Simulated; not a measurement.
# Cr2Te3: one candidate structure, part 2 of 2

Aim: relax Cr2Te3 from this start, structure listed in a database for this formula (P-31c, No. 163), and see where it ends.

DFT PBE, scalar-relativistic, plane waves, PAW. Earlier steps stand in the parts before.

### Step 3. Full relaxation

input.yaml reads:

```yaml
crystal:
  lattice:
    - [6.8959265099, 0.0, 0.0]
    - [-3.447963255, 5.9720475402, 0.0]
    - [0.0, 0.0, 12.5021479616]
  atoms:
    - { symbol: Cr, position: [0.33333333, 0.66666667, 0.25], spin: 3.49 }
    - { symbol: Cr, position: [0.66666667, 0.33333333, 0.75], spin: 3.49 }
    - { symbol: Cr, position: [0.0, 0.0, 0.0], spin: 3.35 }
    - { symbol: Cr, position: [0.0, 0.0, 0.5], spin: 3.35 }
    - { symbol: Cr, position: [0.33333333, 0.66666667, 0.9914598], spin: 3.37 }
    - { symbol: Cr, position: [0.33333333, 0.66666667, 0.5085402], spin: 3.37 }
    - { symbol: Cr, position: [0.66666667, 0.33333333, 0.0085402], spin: 3.37 }
    - { symbol: Cr, position: [0.66666667, 0.33333333, 0.4914598], spin: 3.37 }
    - { symbol: Te, position: [0.32879062, 0.99218366, 0.37891251], spin: -0.16 }
    - { symbol: Te, position: [0.00781634, 0.33660696, 0.37891251], spin: -0.16 }
    - { symbol: Te, position: [0.66339304, 0.67120938, 0.37891251], spin: -0.16 }
    - { symbol: Te, position: [0.00781634, 0.67120938, 0.12108749], spin: -0.16 }
    - { symbol: Te, position: [0.66339304, 0.99218366, 0.12108749], spin: -0.16 }
    - { symbol: Te, position: [0.32879062, 0.33660696, 0.12108749], spin: -0.16 }
    - { symbol: Te, position: [0.67120938, 0.00781634, 0.62108749], spin: -0.16 }
    - { symbol: Te, position: [0.99218366, 0.66339304, 0.62108749], spin: -0.16 }
    - { symbol: Te, position: [0.33660696, 0.32879062, 0.62108749], spin: -0.16 }
    - { symbol: Te, position: [0.99218366, 0.32879062, 0.87891251], spin: -0.16 }
    - { symbol: Te, position: [0.33660696, 0.00781634, 0.87891251], spin: -0.16 }
    - { symbol: Te, position: [0.67120938, 0.66339304, 0.87891251], spin: -0.16 }
basis:
  ecutwfc: 420
kpoints:
  mp_grid: { grid: [6, 6, 4] }
hamiltonian:
  xc: pbe
scf:
  occupations: { method: gaussian, width: 0.1 }
output:
  forces: true
  stress: true
  eigenvalues: true
  populations: true
  write_density: true
  write_potential: true
  elf: true
  volumetric_format: npy
magnetization:
  spin_polarized: true
relax:
  adjacent_minimum: "off"
  f_tol: 0.01
  max_steps: 80
  cell: { stress_tol: 0.05 }
```

Run with:

```sh
> dft run input.yaml --threads 4 --pin off --max-ram 10240MiB --backend cpu --events-out ev --progress --plain --runs-dir out
```

The log of the run:

```text
Warning: RAYON_NUM_THREADS=4 ignored (pool sized by the plan → 4); use --threads N
Engine: dft, x86_64-unknown-linux-gnu
Pseudopotentials: kind: paw
Pseudopotential: Cr, paw, valence charge 14, recommended cutoff 420 eV (normal), Cr.paw
Pseudopotential: Te, paw, valence charge 16, recommended cutoff 420 eV (normal), Te.paw
Functional definition: PBE
  parameter kappa = 0.804
  parameter beta = 0.06672455060314922
  exchange = pbe_x(kappa = kappa, mu = beta*pi^2/3)
  correlation = pbe_c(beta = beta)
Crystal: 20 atoms, lattice volume = 514.873 Å³
Basis set: ecut = 420 eV, 10097 PW (Γ), exchange–correlation on 96×96×180 points (8 copies of the dense FFT grid, shifted against one another)
Bands: 200, of which v1, the nominal top of the filled ones, is band 152 counted from 1 (151 counted from 0)
Symmetry: 12 space group operations
Space group: P-31c (ITA 163), of the structure as read, at distance tolerance 8.0e-5 Å
Magnetic group: BNS 163.79 (UNI 1309), of the structure as read, at distance tolerance 8.0e-5 Å
k-points: 24 of 144
Non-local potential: Cr, projectors of the file, l = 0: 3, l = 1: 2, l = 2: 3, l = 3: 1
Non-local potential: Te, projectors of the file, l = 0: 2, l = 1: 2, l = 2: 2, l = 3: 2
PAW form: soft (Blöchl's): semilocal exchange-correlation on the pseudo side does not see the compensation charge
PAW one-centre angular grid: Cr, 590 points (default); XC on 64 Gauss nodes
PAW one-centre angular grid: Te, 590 points (default); XC on 64 Gauss nodes
Initial density: superposition of atomic densities (chi_scale 0.1, normalization cell)
Starting moments: Σ|m| = 29.08 μB on 20 of 20 sites
Initial wavefunctions: pseudopotential atomic-orbital guess
Functional: x = pbe(κ = 0.804, μ = 0.2195149727645171), c = pbe(β = 0.06672455060314922)
SCF iter   1: F=—  HF=-110786.357217 eV  |F-HF|=—  |Δ(HF+E_count)|=         —  Δρ=3.60e-2 (↑3.60e-2 ↓2.91e-2)  dr2=2.13e1  dr2_m=5.59e-1  M=24.132 μB ∫|m|=27.297 μB  β_m=0.30  ethr=3.10e-3  ⟨swp⟩=6.2  Hψ=36377  notcnv=0  defer=133
Mixer restart at iter 1: flushing history
preconditioner: auto → Kerker (q_TF=auto, 2.499 Å⁻¹)  [metal: Δε(μ)=0.014 eV  Ē_g=7.721 eV  σ=0.100 eV  W_gap=0.08  n_scr=134 (ndim 8)  ℏωp=17.9 eV  f_vac=0.018  D(μ)=6.95/eV (n_scr^D=36)]
spin=Collinear: Kerker preconditioning applied to the charge; magnetization (m = ρ↑ − ρ↓) channel mixes plain (no charge-response kernel on spin).
SCF iter   2: F=—  HF=-110785.455816 eV  |F-HF|=—  |Δ(HF+E_count)|=   9.01e-1  Δρ=2.01e-2 (↑1.64e-2 ↓2.01e-2)  dr2=6.23e0  dr2_m=4.19e-1  M=24.165 μB ∫|m|=27.923 μB  β_m=0.44  ethr=3.10e-3  ⟨swp⟩=2.6  Hψ=13354  notcnv=0  defer=1436
SCF iter   3: F=—  HF=-110785.394601 eV  |F-HF|=—  |Δ(HF+E_count)|=   6.12e-2  Δρ=9.27e-3 (↑9.27e-3 ↓9.11e-3)  dr2=7.31e-1  dr2_m=2.38e-1  M=24.183 μB ∫|m|=28.661 μB  β_m=0.70  ethr=2.05e-3  ⟨swp⟩=2.0  Hψ=12071  notcnv=0  defer=1436
SCF iter   4: F=—  HF=-110785.390022 eV  |F-HF|=—  |Δ(HF+E_count)|=   4.58e-3  Δρ=3.69e-3 (↑3.69e-3 ↓1.09e-3)  dr2=1.32e-1  dr2_m=1.43e-2  M=24.188 μB ∫|m|=29.330 μB  β_m=0.85  ethr=2.41e-4  ⟨swp⟩=2.4  Hψ=15816  notcnv=0  defer=1436
SCF iter   5: F=—  HF=-110785.442840 eV  |F-HF|=—  |Δ(HF+E_count)|=         —  Δρ=2.07e-3 (↑2.07e-3 ↓6.26e-4)  dr2=4.52e-2  dr2_m=7.22e-3  M=24.210 μB ∫|m|=29.729 μB  β_m=0.85  ethr=4.35e-5  ⟨swp⟩=2.0  Hψ=12455  notcnv=0  defer=1437
SCF iter   6: F=—  HF=-110785.434498 eV  |F-HF|=—  |Δ(HF+E_count)|=   8.34e-3  Δρ=6.32e-4 (↑6.32e-4 ↓3.82e-4)  dr2=1.06e-2  dr2_m=3.07e-4  M=24.198 μB ∫|m|=29.729 μB  β_m=0.93  ethr=1.49e-5  ⟨swp⟩=2.0  Hψ=12384  notcnv=0  defer=1437
SCF iter   7: F=—  HF=-110785.437422 eV  |F-HF|=—  |Δ(HF+E_count)|=   2.92e-3  Δρ=7.80e-4 (↑7.80e-4 ↓2.46e-4)  dr2=5.82e-3  dr2_m=5.45e-4  M=24.196 μB ∫|m|=29.735 μB  β_m=0.77  ethr=3.49e-6  ⟨swp⟩=2.0  Hψ=16864  notcnv=0  defer=1437
SCF iter   8: F=—  HF=-110785.437222 eV  |F-HF|=—  |Δ(HF+E_count)|=   2.00e-4  Δρ=2.90e-4 (↑2.90e-4 ↓1.20e-4)  dr2=1.40e-3  dr2_m=7.70e-5  M=24.194 μB ∫|m|=29.746 μB  β_m=0.86  ethr=1.91e-6  ⟨swp⟩=2.0  Hψ=16409  notcnv=0  defer=1437
SCF iter   9: F=—  HF=-110785.437438 eV  |F-HF|=—  |Δ(HF+E_count)|=   2.17e-4  Δρ=1.04e-4 (↑1.04e-4 ↓8.47e-5)  dr2=2.38e-4  dr2_m=3.50e-6  M=24.195 μB ∫|m|=29.753 μB  β_m=0.93  ethr=4.59e-7  ⟨swp⟩=2.1  Hψ=16381  notcnv=0  defer=1437
SCF iter  10: F=—  HF=-110785.437515 eV  |F-HF|=—  |Δ(HF+E_count)|=   7.68e-5  Δρ=7.13e-5 (↑7.13e-5 ↓3.66e-5)  dr2=6.76e-5  dr2_m=4.30e-6  M=24.195 μB ∫|m|=29.747 μB  β_m=0.85  ethr=7.82e-8  ⟨swp⟩=2.0  Hψ=16406  notcnv=0  defer=1437
SCF iter  11: F=—  HF=-110785.437518 eV  |F-HF|=—  |Δ(HF+E_count)|=   2.44e-6  Δρ=3.87e-5 (↑3.87e-5 ↓2.15e-5)  dr2=2.14e-5  dr2_m=1.49e-6  M=24.195 μB ∫|m|=29.745 μB  β_m=0.86  ethr=2.22e-8  ⟨swp⟩=2.0  Hψ=16840  notcnv=0  defer=1437
SCF iter  12: F=—  HF=-110785.437525 eV  |F-HF|=—  |Δ(HF+E_count)|=   6.93e-6  Δρ=2.13e-5 (↑2.13e-5 ↓9.45e-6)  dr2=6.29e-6  dr2_m=2.59e-7  M=24.195 μB ∫|m|=29.744 μB  β_m=0.93  ethr=7.04e-9  ⟨swp⟩=2.0  Hψ=16410  notcnv=0  defer=1437
SCF iter  13: F=—  HF=-110785.437526 eV  |F-HF|=—  |Δ(HF+E_count)|=   1.63e-6  Δρ=9.77e-6 (↑9.77e-6 ↓3.86e-6)  dr2=1.44e-6  dr2_m=5.03e-8  M=24.195 μB ∫|m|=29.743 μB  β_m=0.93  ethr=2.07e-9  ⟨swp⟩=2.0  Hψ=12430  notcnv=0  defer=1437
SCF iter  14: F=—  HF=-110785.437526 eV  |F-HF|=—  |Δ(HF+E_count)|=   1.65e-7  Δρ=5.39e-6 (↑5.39e-6 ↓2.36e-6)  dr2=4.17e-7  dr2_m=1.31e-8  M=24.195 μB ∫|m|=29.743 μB  β_m=0.97  ethr=4.74e-10  ⟨swp⟩=2.0  Hψ=11078  notcnv=0  defer=1437
SCF iter  15: F=—  HF=-110785.437526 eV  |F-HF|=—  |Δ(HF+E_count)|=  2.62e-10  Δρ=1.24e-6 (↑1.24e-6 ↓6.56e-7)  dr2=3.03e-8  dr2_m=1.03e-9  M=24.195 μB ∫|m|=29.743 μB  β_m=0.96  ethr=1.37e-10  ⟨swp⟩=2.0  Hψ=11447  notcnv=0  defer=1437
SCF iter  16: F=-110785.437526 eV  HF=-110785.437526 eV  |F-HF|=9.01e-8  |Δ(HF+E_count)|=   1.39e-8  Δρ=2.80e-6 (↑2.80e-6 ↓8.85e-7)  dr2=9.56e-8  dr2_m=4.53e-9  M=24.195 μB ∫|m|=29.743 μB  ethr=9.96e-12  ⟨swp⟩=13.7  Hψ=69525  notcnv=0
SCF 1 converged in 16 iterations: F = -110785.437526 eV  dr2 = 9.56e-8
relax step   1: F+E_penalty+E_count = -110785.43752628 eV  Δ(F+E_penalty+E_count) = +0.000e0 eV  max|allowed force component| = 3.309e-2 eV/Å  Δτ_max = 0.0000 Å  P = -0.629 GPa  Ω = 514.873 Å³  (16 SCF iters, dr2 threshold 1.00e-7 eV, accepted)
[... 18 lines left out ...]
relax step   2: F+E_penalty+E_count = -110785.45044622 eV  Δ(F+E_penalty+E_count) = -1.292e-2 eV  max|allowed force component| = 5.142e-2 eV/Å  Δτ_max = 0.0304 Å  P = +0.631 GPa  Ω = 500.161 Å³  energy of the carried Pulay correction = +3.108e-3 eV  (9 SCF iters, dr2 threshold 2.00e-6 eV, accepted)
[... 31 lines left out ...]
relax step   4: F+E_penalty+E_count = -110785.46037258 eV  Δ(F+E_penalty+E_count) = +1.632e-3 eV  max|allowed force component| = 3.821e-3 eV/Å  Δτ_max = 0.0000 Å  P = -0.013 GPa  Ω = 506.668 Å³  stress off target by 4.17e-2 GPa  SCF on the basis re-selected at this cell (its energy is not comparable with the rows above)  (7 SCF iters)
[... 1 line left out ...]
SCF converged after 7 iterations
Magnetization: 24.2137 μB (164.1068 up, 139.8932 down)
Absolute magnetization: 29.5440 μB (∫|ρ↑−ρ↓|, with the PAW one-centre terms)
Spin contamination: 1.4274 ħ² per cell (⟨S²⟩ above its minimum at these occupations)
Per-site moments (μB) at R_I (Å): [(3.144470948589849, 1.1411394926429823), (3.144470948589848, 1.1411394926429823), (3.02719197677254, 1.1294887112360472), (3.027191976772541, 1.1294887112360468), (3.0520980990595166, 1.123691297176499), (3.052098099059517, 1.1236912971764992), (3.0520980990595175, 1.1236912971764992), (3.0520980990595175, 1.1236912971764992), (-0.14503240580943572, 1.1236912971764992), (-0.145032405809436, 1.1236912971764998), (-0.1450324058094366, 1.1236912971764998), (-0.1450324058094365, 1.1236912971764994), (-0.14503240580943616, 1.1236912971764992), (-0.14503240580943597, 1.1236912971764994), (-0.1450324058094359, 1.1236912971764994), (-0.14503240580943616, 1.1236912971764992), (-0.14503240580943627, 1.1236912971764992), (-0.14503240580943602, 1.123691297176499), (-0.145032405809436, 1.1236912971764992), (-0.14503240580943622, 1.1236912971764992)]
Free energy (F): -110785.460373 eV
Harris-Foulkes:  -110785.460373 eV  (|F-HF|=4.37e-11)
Internal energy: -110785.430676 eV  (E = F + TS)
E sigma→0 (E₀):  -110785.445524 eV
Entropy (-TS):   -0.029697 eV (-1.485 meV/atom)
Fermi energy:    10.509799 eV
--- Per-component energies (eV) ---
  E_band       = -4902.617042
  E_kinetic    = 4901.753426
  E_local      = -29751.913696  (includes V_loc(G=0)·N_el)
  E_nonlocal   = -3051.029637
  E_hartree    = 16091.837361
  E_xc         = -2597.358718
  E_vxc        = -2659.484165  (∫ρ·V_xc dr)
  E_paw        = -65543.790882  (= ΣΔE_a)
  E_vpaw       = -6525.618290  (= ΣTr[D̂ρ^β])
  E_aug_tail   = 0.000670  (compensation charges beyond the density's cutoff)
  E_ewald      = -30834.929199
  E_smearing   = -0.029697  (= −TS)
  E_closure    = 0.000000  (closes the sum)
  Σ components = -110785.460373   (vs F -110785.460373, Δ=0.00e0)
--- Forces (eV/Å), atoms counted from 1 ---
  atom   1  Cr     0.00000000     0.00000000     0.00000000
  atom   2  Cr    -0.00000000    -0.00000000    -0.00000000
  atom   3  Cr     0.00000000     0.00000000     0.00000000
  atom   4  Cr     0.00000000     0.00000000     0.00000000
  atom   5  Cr     0.00000000     0.00000000    -0.00382060
  atom   6  Cr     0.00000000     0.00000000     0.00382060
  atom   7  Cr    -0.00000000    -0.00000000     0.00382060
  atom   8  Cr    -0.00000000    -0.00000000    -0.00382060
  atom   9  Te     0.00037995     0.00183074    -0.00077740
  atom  10  Te    -0.00177544    -0.00058632    -0.00077740
  atom  11  Te     0.00139549    -0.00124441    -0.00077740
  atom  12  Te    -0.00139549    -0.00124441     0.00077740
  atom  13  Te    -0.00037995     0.00183074     0.00077740
  atom  14  Te     0.00177544    -0.00058632     0.00077740
  atom  15  Te    -0.00037995    -0.00183074     0.00077740
  atom  16  Te     0.00177544     0.00058632     0.00077740
  atom  17  Te    -0.00139549     0.00124441     0.00077740
  atom  18  Te     0.00139549     0.00124441    -0.00077740
  atom  19  Te     0.00037995    -0.00183074    -0.00077740
  atom  20  Te    -0.00177544     0.00058632    -0.00077740
  max |Σ_I F_I| component: 1.08e-18 eV/Å
--- Stress (GPa, compression-positive) ---
        0.001798       0.000000      -0.000000
       -0.000000       0.001798       0.000000
       -0.000000       0.000000      -0.041710
  P = ⅓ Tr σ = -0.0127 GPa (-0.127 kbar)
--- Band table (eV; the first three rows and the last of 48) ---
[... 4 lines left out ...]
--- Relaxed structure (3 steps of the walk, 3 accepted, 1 SCFs on fresh bases) ---
  F+E_penalty+E_count = -110785.46037258 eV   max|allowed force component| = 3.821e-3 eV/Å   (the final SCF, on the basis selected at the relaxed cell)
  cell:  # Å, volume = 506.6685 Å³
    - [6.888493988837206, 2.883653678590288e-11, 3.8664261883829835e-34]
    - [-3.4442469944435756, 5.965610788135001, -1.9332130942055086e-34]
    - [7.009737157202706e-34, 0.0, 12.329478087949123]
  atoms:
    - { symbol: Cr, position: [0.3333333333333333, 0.6666666666666666, 0.25] }
    - { symbol: Cr, position: [0.6666666666666666, 0.3333333333333333, 0.7499999999999999] }
    - { symbol: Cr, position: [1.0930935785591943e-19, -5.809476446123895e-20, 6.937701750551032e-20] }
    - { symbol: Cr, position: [1.0930935785591955e-19, -5.809476446123887e-20, 0.5] }
    - { symbol: Cr, position: [0.3333333333333333, 0.6666666666666666, 0.9926079674914376] }
    - { symbol: Cr, position: [0.3333333333333333, 0.6666666666666666, 0.507392032508562] }
    - { symbol: Cr, position: [0.6666666666666666, 0.3333333333333333, 0.007392032508562099] }
    - { symbol: Cr, position: [0.6666666666666666, 0.3333333333333333, 0.4926079674914379] }
    - { symbol: Te, position: [0.3293470458122505, 0.9945167848093716, 0.37797999615927996] }
    - { symbol: Te, position: [0.005483215190628582, 0.3348302610028791, 0.37797999615927996] }
    - { symbol: Te, position: [0.6651697389971212, 0.6706529541877497, 0.37797999615927996] }
    - { symbol: Te, position: [0.00548321519062861, 0.6706529541877495, 0.12202000384071994] }
    - { symbol: Te, position: [0.665169738997121, 0.9945167848093714, 0.12202000384071994] }
    - { symbol: Te, position: [0.3293470458122504, 0.3348302610028791, 0.12202000384071994] }
    - { symbol: Te, position: [0.6706529541877496, 0.00548321519062859, 0.6220200038407199] }
    - { symbol: Te, position: [0.9945167848093716, 0.665169738997121, 0.6220200038407199] }
    - { symbol: Te, position: [0.33483026100287905, 0.32934704581225044, 0.6220200038407199] }
    - { symbol: Te, position: [0.9945167848093714, 0.3293470458122505, 0.8779799961592799] }
    - { symbol: Te, position: [0.33483026100287905, 0.0054832151906285915, 0.8779799961592799] }
    - { symbol: Te, position: [0.6706529541877495, 0.665169738997121, 0.8779799961592799] }
--- Löwdin populations: 20 sites ---
  site symbol       q [e]    m [muB]
     0     Cr     13.5783     3.4509
     1     Cr     13.5783     3.4509
     2     Cr     13.5653     3.3398
     3     Cr     13.5653     3.3398
     4     Cr     13.5685     3.3800
     5     Cr     13.5685     3.3800
     6     Cr     13.5685     3.3800
     7     Cr     13.5685     3.3800
     8     Te     16.1804    -0.2643
     9     Te     16.1804    -0.2643
    10     Te     16.1804    -0.2643
    11     Te     16.1804    -0.2643
    12     Te     16.1804    -0.2643
    13     Te     16.1804    -0.2643
    14     Te     16.1804    -0.2643
    15     Te     16.1804    -0.2643
    16     Te     16.1804    -0.2643
    17     Te     16.1804    -0.2643
    18     Te     16.1804    -0.2643
    19     Te     16.1804    -0.2643
  spilling = 0.004192 (of n_electrons = 304.000000)
```

Run time: 15 min. Hardware: 4 threads of Intel Xeon Platinum 8259CL at 2.50GHz (Skylake/Cascade Lake), shared host; peak memory 4.5 GiB.

The steps of the relaxation:

```
step  E - E(step 1) (eV/cell)  largest force component (eV/Å)  pressure (GPa)  volume (Å³)
   1                   0.0000                          0.0331           -0.63       514.87
   2                  -0.0129                          0.0514            0.63       500.16
   3                  -0.0245                          0.0038           -0.01       506.67
   4                  -0.0228                          0.0038           -0.01       506.67
```

Step 1 is the start. Step 4 repeats the geometry before it on a plane-wave basis chosen anew for that cell, so its energy need not be comparable with the rows above.

|  | before | after | change |
| --- | --- | --- | --- |
| a (Å) | 6.896 | 6.888 | -0.1 % |
| b (Å) | 6.896 | 6.888 | -0.1 % |
| c (Å) | 12.502 | 12.329 | -1.4 % |
| volume (Å³/atom) | 25.74 | 25.33 | -1.6 % |
| shortest distance (Å) | 2.732 | 2.724 | -0.3 % |
| space group (0.01 Å) | P-31c | P-31c | same |

Forces and stress were held to the start's 12 operations: a distortion of lower symmetry was not tested.

Per atom:

```
atom  moment in the atom's sphere (μB)  Löwdin electrons
 Cr1                              3.14             13.58
 Cr2                              3.14             13.58
 Cr3                              3.03             13.57
 Cr4                              3.03             13.57
 Cr5                              3.05             13.57
 Cr6                              3.05             13.57
 Cr7                              3.05             13.57
 Cr8                              3.05             13.57
 Te9                             -0.15             16.18
Te10                             -0.15             16.18
Te11                             -0.15             16.18
Te12                             -0.15             16.18
Te13                             -0.15             16.18
Te14                             -0.15             16.18
Te15                             -0.15             16.18
Te16                             -0.15             16.18
Te17                             -0.15             16.18
Te18                             -0.15             16.18
Te19                             -0.15             16.18
Te20                             -0.15             16.18
```

The Löwdin counts miss 1.28 of the 304 electrons, which the atomic orbitals do not span, so they are no charges.

Density in a lattice plane of the grid's cell (edges 6.89 and 12.33 Å, at 0.329 of the third edge), which holds Cr and Te.

Values in e/Å³, 12 rows by 6 columns:
```
 6.80  0.27  0.04  0.12  0.24  0.43
 5.12  0.24  0.03  0.12  0.35  0.41
 0.13  0.07  0.13  0.25 19.72  0.22
 0.03  0.26  4.97  0.40  0.35  0.11
 0.04  0.29  6.60  0.42  0.24  0.11
 0.16  0.13  0.16  0.26 19.87  0.23
 6.80  0.32  0.04  0.12  0.46  0.42
 5.12  0.28  0.03  0.05  0.04  0.27
 0.12  0.09  0.12  0.04  0.01  0.04
 0.03  0.30  4.90  0.25  0.04  0.05
 0.04  0.35  6.51  0.41  0.46  0.11
 0.16  0.13  0.15  0.25 19.87  0.24
```
Columns run along the first of these edges and rows up along the second, over one cell in 6 and 12 even steps from the bottom left corner. Atoms in the plane (fractional): Cr at (0.67, 0.75), Cr at (0.67, 0.01), Cr at (0.67, 0.49), Te at (0.01, 0.38), Te at (0.33, 0.12), Te at (0.33, 0.62), Te at (0.99, 0.88).

ELF in the same plane.

Values, 12 rows by 6 columns:
```
0.11 0.54 0.04 0.18 0.13 0.65
0.20 0.65 0.03 0.17 0.16 0.63
0.50 0.12 0.50 0.16 0.93 0.16
0.02 0.65 0.20 0.62 0.16 0.17
0.04 0.54 0.12 0.64 0.13 0.18
0.40 0.21 0.40 0.17 0.93 0.16
0.11 0.57 0.04 0.17 0.22 0.70
0.20 0.58 0.03 0.09 0.08 0.68
0.50 0.18 0.50 0.09 0.01 0.10
0.02 0.58 0.21 0.67 0.08 0.08
0.04 0.56 0.12 0.67 0.22 0.17
0.40 0.21 0.39 0.16 0.93 0.17
```
Columns run along the first of these edges and rows up along the second, over one cell in 6 and 12 even steps from the bottom left corner. Atoms in the plane (fractional): Cr at (0.67, 0.75), Cr at (0.67, 0.01), Cr at (0.67, 0.49), Te at (0.01, 0.38), Te at (0.33, 0.12), Te at (0.33, 0.62), Te at (0.99, 0.88).

Both are smooth fields of the valence electrons: close to the nuclei they are not physical.

Spin density (up less down) in a lattice plane of the grid's cell (edges 6.89 and 12.33 Å, at 0.329 of the third edge), which holds Cr and Te.

Values in e/Å³, 12 rows by 6 columns:
```
-0.01 -0.02  0.00  0.02  0.10 -0.01
-0.01 -0.01  0.00  0.02  0.15 -0.01
 0.00  0.00  0.00  0.10  4.25  0.08
 0.00 -0.01 -0.01 -0.01  0.15  0.02
 0.00 -0.02 -0.01 -0.01  0.10  0.01
-0.01  0.00 -0.01  0.09  4.16  0.09
-0.01 -0.02  0.00  0.03  0.23  0.00
-0.01 -0.02  0.00  0.00  0.01 -0.01
 0.00  0.00  0.00  0.00  0.00  0.00
 0.00 -0.02 -0.01 -0.01  0.01  0.00
 0.00 -0.02 -0.01  0.00  0.23  0.03
-0.01  0.00 -0.01  0.11  4.16  0.08
```
Columns run along the first of these edges and rows up along the second, over one cell in 6 and 12 even steps from the bottom left corner. Atoms in the plane (fractional): Cr at (0.67, 0.75), Cr at (0.67, 0.01), Cr at (0.67, 0.49), Te at (0.01, 0.38), Te at (0.33, 0.12), Te at (0.33, 0.62), Te at (0.99, 0.88).

Maxima of ELF outside the ion cores: 0.73 on the Te–Cr line, 1.3 Å from Te; 0.72 beside Te, off the lines to its neighbours, 1.3 Å from Te.

### Step 4. Results

This closing draws on all 2 parts. Changes of volume or cell count from the first structure of part 1.

Formation energies count from the elements, computed with the same settings in runs not shown here.

| quantity | value |
| --- | --- |
| cell | a = 6.888 Å, b = 6.888 Å, c = 12.329 Å, α = 90.00°, β = 90.00°, γ = 120.00° |
| space group | P-31c (No. 163) |
| volume | 25.33 Å³/atom |
| gap on the mesh | none (metal) |
| formation energy from the elements | -0.198 eV/atom |
| largest moment | 3.14 μB |

In words: The space group stayed P-31c, and from the first guess the volume went from 25.74 to 25.33 Å³/atom. With -0.20 eV/atom it lies under the elements, which doesn't yet make it stable against other compounds of them. Spin-orbit coupling is left out for Te.
